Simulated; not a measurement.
**SiC: one atom moved over a plane**

The task, for SiC: map the energy of atom 1 (Si) over a plane.

The COD entry's cell or inner coordinates are ideal or old and differ from later refinements, so a difference from it is no clean test against experiment.

Computed with an electronic-structure code (DFT r2SCAN, scalar-relativistic, plane waves, PAW, unless a step's input says otherwise).

## (1) Starting point

Symmetry: F-43m, No. 216, cubic system. Conventional cell: a = 4.348 Å, b = 4.348 Å, c = 4.348 Å, α = 90.00°, β = 90.00°, γ = 90.00°. Around Si (site symmetry -43m) lie 4 C at 1.88 Å. C (site symmetry -43m) has 4 Si at 1.88 Å in its first shell of neighbours.

Structure file:

```
Si C
1.0
     0.00000    2.17400    2.17400
     2.17400    0.00000    2.17400
     2.17400    2.17400    0.00000
Si C
1 1
Direct
  0.00000 0.00000 0.00000
  0.75000 0.75000 0.75000
```

The cell is taken as given, not relaxed at this level.

## (2) The reference cell

The reference gives a free energy of -891.3335 eV, pressure 1.32 GPa, largest force 0.000 eV/Å and gap on the mesh 1.71 eV. It was computed beforehand with the settings of the runs below.

## (3) Next: one atom moved over a plane

Atom 1 (Si) is moved by p along (0.707, 0.707, 0.000) and q along (0.000, 0.000, 1.000) (Å), all else fixed; its images in the other cells move with it. Points alike by symmetry are run once.

## (4) At p = -0.600, q = -0.600

Input file input.yaml:

```yaml
crystal:
  lattice:
    - [0.0, 2.174, 2.174]
    - [2.174, 0.0, 2.174]
    - [2.174, 2.174, 0.0]
  atoms:
    - { symbol: Si, position: [-0.1379944802, -0.1379944802, -0.0571591852] }
    - { symbol: C, position: [0.75, 0.75, 0.75] }
basis:
  ecutwfc: 500
kpoints:
  mp_grid: { grid: [12, 12, 12] }
hamiltonian:
  xc: r2scan
scf:
  occupations: { method: gaussian, width: 0.05 }
output:
  forces: true
  stress: true
  eigenvalues: true
```

The run is started by

```sh
dft run input.yaml --threads 1 --pin off --max-ram 2560MiB --backend cpu --events-out ev --progress --plain --runs-dir out
```

The program printed, cut to the lines that bear on the results:

```text
Warning: RAYON_NUM_THREADS=1 ignored (pool sized by the plan → 1); use --threads N
[...]
Pseudopotentials: kind: paw
Pseudopotential: Si, paw, valence charge 4, recommended cutoff 500 eV (meta_gga), Si.paw
Pseudopotential: C, paw, valence charge 4, recommended cutoff 500 eV (meta_gga), C.paw
Functional definition: r2SCAN
[...]
Crystal: 2 atoms, lattice volume = 20.550 Å³
Basis set: ecut = 500 eV, 531 PW (Γ), exchange–correlation on 96×96×96 points (64 copies of the dense FFT grid, shifted against one another)
Bands: 8, of which v1, the nominal top of the filled ones, is band 4 counted from 1 (3 counted from 0)
Symmetry: 2 space group operations
Space group: Cm (ITA 8), of the structure as read, at distance tolerance 2.7e-5 Å
k-points: 476 of 1728 (time reversal used)
[...]
SCF iter   1: F=—  HF=-866.315400 eV  |F-HF|=—  |Δ(HF+E_count)|=         —  Δρ=4.05e-2  dr2=3.24e-1  dr2_τ=1.11e0  ethr=1.77e-3  ⟨swp⟩=6.1  Hψ=34609  notcnv=0
[...]
SCF iter   7: F=-866.300513 eV  HF=-866.300513 eV  |F-HF|=9.30e-9  |Δ(HF+E_count)|=   1.16e-6  Δρ=7.60e-6  dr2=8.33e-9  dr2_τ=5.99e-10  ethr=1.25e-9  ⟨swp⟩=6.9  Hψ=22140  notcnv=0
[...]
SCF converged after 7 iterations
Free energy (F): -866.300513 eV
[...]
E sigma→0 (E₀):  -866.300513 eV
Fermi energy:    9.083687 eV
[...]
--- Forces (eV/Å), atoms counted from 1 ---
  atom   1  Si    68.53034624    68.53034624    49.95594037
  atom   2  C    -68.53034809   -68.53034809   -49.95595013
[...]
--- Stress (GPa, compression-positive) ---
      327.926863     324.572281     248.359989
      324.572281     327.926863     248.359989
      248.359469     248.359469     172.745917
  P = ⅓ Tr σ = 276.1999 GPa (2761.999 kbar)
--- Band table (eV; the first three rows and the last of 476) ---
  k-point 0: bands = ["-6.6248", "7.5710", "7.7620", "7.7950", "14.3263", "17.4843", "17.9879", "20.3096"]
[...]
```

Wall time 21 s (1 thread of Arm Neoverse V1, shared host); peak memory 0.48 GiB.

## (5) At p = -0.600, q = 0.000

Changes to input.yaml since step 4:

```diff
@@ -6,3 +6,3 @@
   atoms:
-    - { symbol: Si, position: [-0.1379944802, -0.1379944802, -0.0571591852] }
+    - { symbol: Si, position: [0.0, 0.0, -0.1951536655] }
     - { symbol: C, position: [0.75, 0.75, 0.75] }
```

The run is started by

```sh
dft run input.yaml --threads 1 --pin off --max-ram 2560MiB --backend cpu --events-out ev --progress --plain --runs-dir out
```

The program printed, cut to the lines that bear on the results:

```text
[...]
SCF converged after 6 iterations
Free energy (F): -887.281246 eV
[...]
E sigma→0 (E₀):  -887.281132 eV
Entropy (-TS):   -0.000228 eV (-0.114 meV/atom)
Fermi energy:    10.474812 eV
[...]
--- Forces (eV/Å), atoms counted from 1 ---
  atom   1  Si    10.53281232    10.53281232    14.98467201
  atom   2  C    -10.53287998   -10.53287998   -14.98477884
[...]
--- Stress (GPa, compression-positive) ---
       30.267458      44.173044      51.784687
       44.173044      30.267458      51.784687
       51.784691      51.784691     103.233032
  P = ⅓ Tr σ = 54.5893 GPa (545.893 kbar)
--- Band table (eV; the first three rows and the last of 476) ---
  k-point 0: bands = ["-6.9576", "6.8221", "9.3792", "10.5636", "15.0319", "16.7270", "18.5162", "19.1596"]
[...]
```

Wall time 17 s (1 thread of Arm Neoverse V1, shared host); peak memory 0.48 GiB.

## (6) At p = -0.600, q = 0.600

Changes to input.yaml since step 5:

```diff
@@ -6,3 +6,3 @@
   atoms:
-    - { symbol: Si, position: [0.0, 0.0, -0.1951536655] }
+    - { symbol: Si, position: [0.1379944802, 0.1379944802, -0.3331481457] }
     - { symbol: C, position: [0.75, 0.75, 0.75] }
```

The run is started by

```sh
dft run input.yaml --threads 1 --pin off --max-ram 2560MiB --backend cpu --events-out ev --progress --plain --runs-dir out
```

The program printed, cut to the lines that bear on the results:

```text
[...]
SCF converged after 6 iterations
Free energy (F): -889.312098 eV
[...]
E sigma→0 (E₀):  -889.311809 eV
Entropy (-TS):   -0.000579 eV (-0.290 meV/atom)
Fermi energy:    11.009131 eV
[...]
--- Forces (eV/Å), atoms counted from 1 ---
  atom   1  Si    -0.87481860    -0.87481860    -3.05010384
  atom   2  C      0.87485812     0.87485812     3.05014302
[...]
--- Stress (GPa, compression-positive) ---
       28.106904      -3.013824      -8.769854
       -3.013824      28.106904      -8.769854
       -8.769852      -8.769852      -3.716273
  P = ⅓ Tr σ = 17.4992 GPa (174.992 kbar)
--- Band table (eV; the first three rows and the last of 476) ---
  k-point 0: bands = ["-6.8016", "7.6717", "9.0557", "11.4186", "14.2856", "17.5699", "18.5654", "20.3916"]
[...]
```

Run time: 18 s. Hardware: 1 thread of Arm Neoverse V1, shared host; peak memory 0.48 GiB.

## (7) At p = 0.000, q = -0.600

Changes to input.yaml since step 6:

```diff
@@ -6,3 +6,3 @@
   atoms:
-    - { symbol: Si, position: [0.1379944802, 0.1379944802, -0.3331481457] }
+    - { symbol: Si, position: [-0.1379944802, -0.1379944802, 0.1379944802] }
     - { symbol: C, position: [0.75, 0.75, 0.75] }
```

The run is started by

```sh
dft run input.yaml --threads 1 --pin off --max-ram 2560MiB --backend cpu --events-out ev --progress --plain --runs-dir out
```

The program printed, cut to the lines that bear on the results:

```text
Warning: RAYON_NUM_THREADS=1 ignored (pool sized by the plan → 1); use --threads N
[...]
[... 4 set-up lines as earlier in the session ...]
[...]
Crystal: 2 atoms, lattice volume = 20.550 Å³
Basis set: ecut = 500 eV, 531 PW (Γ), exchange–correlation on 96×96×96 points (64 copies of the dense FFT grid, shifted against one another)
Bands: 8, of which v1, the nominal top of the filled ones, is band 4 counted from 1 (3 counted from 0)
Symmetry: 4 space group operations
Space group: Imm2 (ITA 44), of the structure as read, at distance tolerance 2.7e-5 Å
k-points: 280 of 1728 (time reversal used)
[...]
SCF iter   1: F=—  HF=-888.465379 eV  |F-HF|=—  |Δ(HF+E_count)|=         —  Δρ=1.13e-2  dr2=3.25e-2  dr2_τ=2.87e-1  ethr=1.77e-3  ⟨swp⟩=6.0  Hψ=19305  notcnv=0
[...]
SCF iter   6: F=-888.492618 eV  HF=-888.492618 eV  |F-HF|=4.29e-9  |Δ(HF+E_count)|=   2.70e-7  Δρ=7.54e-6  dr2=5.19e-9  dr2_τ=1.30e-10  ethr=1.25e-9  ⟨swp⟩=5.6  Hψ=11555  notcnv=0
[...]
SCF converged after 6 iterations
Free energy (F): -888.492618 eV
[...]
E sigma→0 (E₀):  -888.492534 eV
Entropy (-TS):   -0.000166 eV (-0.083 meV/atom)
Fermi energy:    10.655215 eV
[...]
--- Forces (eV/Å), atoms counted from 1 ---
  atom   1  Si    -0.00000000     0.00000000     7.15728516
  atom   2  C      0.00000000    -0.00000000    -7.15730822
[...]
--- Stress (GPa, compression-positive) ---
       57.937003      46.839988       0.000000
       46.839988      57.937003       0.000000
        0.000000       0.000000      -0.531604
  P = ⅓ Tr σ = 38.4475 GPa (384.475 kbar)
--- Band table (eV; the first three rows and the last of 280) ---
  k-point 0: bands = ["-6.9592", "6.3539", "10.1487", "10.6728", "14.7358", "17.7243", "18.0104", "18.7527"]
[...]
```

Wall time 11 s (1 thread of Arm Neoverse V1, shared host); peak memory 0.42 GiB.

## (8) At p = -0.600, q = -0.300

Changes to input.yaml since step 7:

```diff
@@ -6,3 +6,3 @@
   atoms:
-    - { symbol: Si, position: [-0.1379944802, -0.1379944802, 0.1379944802] }
+    - { symbol: Si, position: [-0.0689972401, -0.0689972401, -0.1261564254] }
     - { symbol: C, position: [0.75, 0.75, 0.75] }
```

The run is started by

```sh
dft run input.yaml --threads 1 --pin off --max-ram 2560MiB --backend cpu --events-out ev --progress --plain --runs-dir out
```

The program printed, cut to the lines that bear on the results:

```text
[...]
SCF converged after 6 iterations
Free energy (F): -879.765394 eV
[...]
E sigma→0 (E₀):  -879.765394 eV
Fermi energy:    9.472142 eV
[...]
--- Forces (eV/Å), atoms counted from 1 ---
  atom   1  Si    30.58912051    30.58912051    36.01493467
  atom   2  C    -30.58933393   -30.58933393   -36.01514750
[...]
--- Stress (GPa, compression-positive) ---
      127.147979     139.260062     157.900034
      139.260062     127.147979     157.900034
      157.899966     157.899966     186.656068
  P = ⅓ Tr σ = 146.9840 GPa (1469.840 kbar)
--- Band table (eV; the first three rows and the last of 476) ---
  k-point 0: bands = ["-6.9659", "6.7526", "8.9556", "9.1674", "14.9468", "17.0102", "17.5645", "19.8744"]
[...]
```

It took 19 s on 1 thread of Arm Neoverse V1, shared host; peak memory 0.48 GiB.

## (9) Point p = -0.600, q = 0.300

Changes to input.yaml since step 8:

```diff
@@ -6,3 +6,3 @@
   atoms:
-    - { symbol: Si, position: [-0.0689972401, -0.0689972401, -0.1261564254] }
+    - { symbol: Si, position: [0.0689972401, 0.0689972401, -0.2641509056] }
     - { symbol: C, position: [0.75, 0.75, 0.75] }
@@ -20 +20,5 @@
   eigenvalues: true
+  write_density: true
+  write_potential: true
+  elf: true
+  volumetric_format: npy
```

The run is started by

```sh
dft run input.yaml --threads 1 --pin off --max-ram 2560MiB --backend cpu --events-out ev --progress --plain --runs-dir out
```

The program printed, cut to the lines that bear on the results:

```text
[...]
SCF converged after 6 iterations
Free energy (F): -889.622305 eV
[...]
E sigma→0 (E₀):  -889.622194 eV
Entropy (-TS):   -0.000222 eV (-0.111 meV/atom)
Fermi energy:    11.034365 eV
[...]
--- Forces (eV/Å), atoms counted from 1 ---
  atom   1  Si     2.59116023     2.59116023     2.11313523
  atom   2  C     -2.59115925    -2.59115925    -2.11318084
[...]
--- Stress (GPa, compression-positive) ---
       10.784941      11.473805       3.152151
       11.473805      10.784941       3.152151
        3.152149       3.152149      33.627475
  P = ⅓ Tr σ = 18.3991 GPa (183.991 kbar)
--- Band table (eV; the first three rows and the last of 476) ---
  k-point 0: bands = ["-6.8427", "7.7509", "8.7096", "11.3010", "14.7952", "17.4680", "18.2670", "19.6430"]
[...]
```

It took 23 s on 1 thread of Arm Neoverse V1, shared host; peak memory 0.47 GiB.

The maps below are laid out on this run's own conventional cell (a, b, c = 5.325, 3.075, 3.075 Å).

Density in a lattice plane of the grid's cell (edges 5.33 and 3.07 Å, at 0.250 of the third edge), which holds Si and C.

Ten even steps from '0' (0.06 e/Å³) to '9' (1.93 e/Å³):
```
100112110000012579998642
111233211000112467765432
112445432211112445432211
112467765432111233211000
012579998642100112110000
012579899853000011100000
012579998642100112110000
112467765432111233211000
112445432211112445432211
111233211000112467765432
100112110000012579998642
000011100000012579899853
```
Columns run along the first of these edges and rows up along the second, over one cell in 24 and 12 even steps from the bottom left corner. Atoms in the plane (fractional): Si at (0.07, 0.00), Si at (0.57, 0.50), C at (0.25, 0.50), C at (0.75, 1.00).

ELF in the same plane.

Ten even steps from '0' (0.00) to '9' (0.92):
```
223345532101268874247997
225799865322368998778885
258999887764258999887764
368998778885225799865322
268874247997223345532101
257751027997345212321000
268874247997223345532101
368998778885225799865322
258999887764258999887764
225799865322368998778885
223345532101268874247997
345212321000257751027997
```
Columns run along the first of these edges and rows up along the second, over one cell in 24 and 12 even steps from the bottom left corner. Atoms in the plane (fractional): Si at (0.07, 0.00), Si at (0.57, 0.50), C at (0.25, 0.50), C at (0.75, 1.00).

Both are smooth fields of the valence electrons: close to the nuclei they are not physical.

The highest ELF values outside the cores: 0.92 on the C–Si line, 0.9 Å from C; 0.91 beside C, off the lines to its neighbours, 0.8 Å from C.

[end of part 1 of 2]
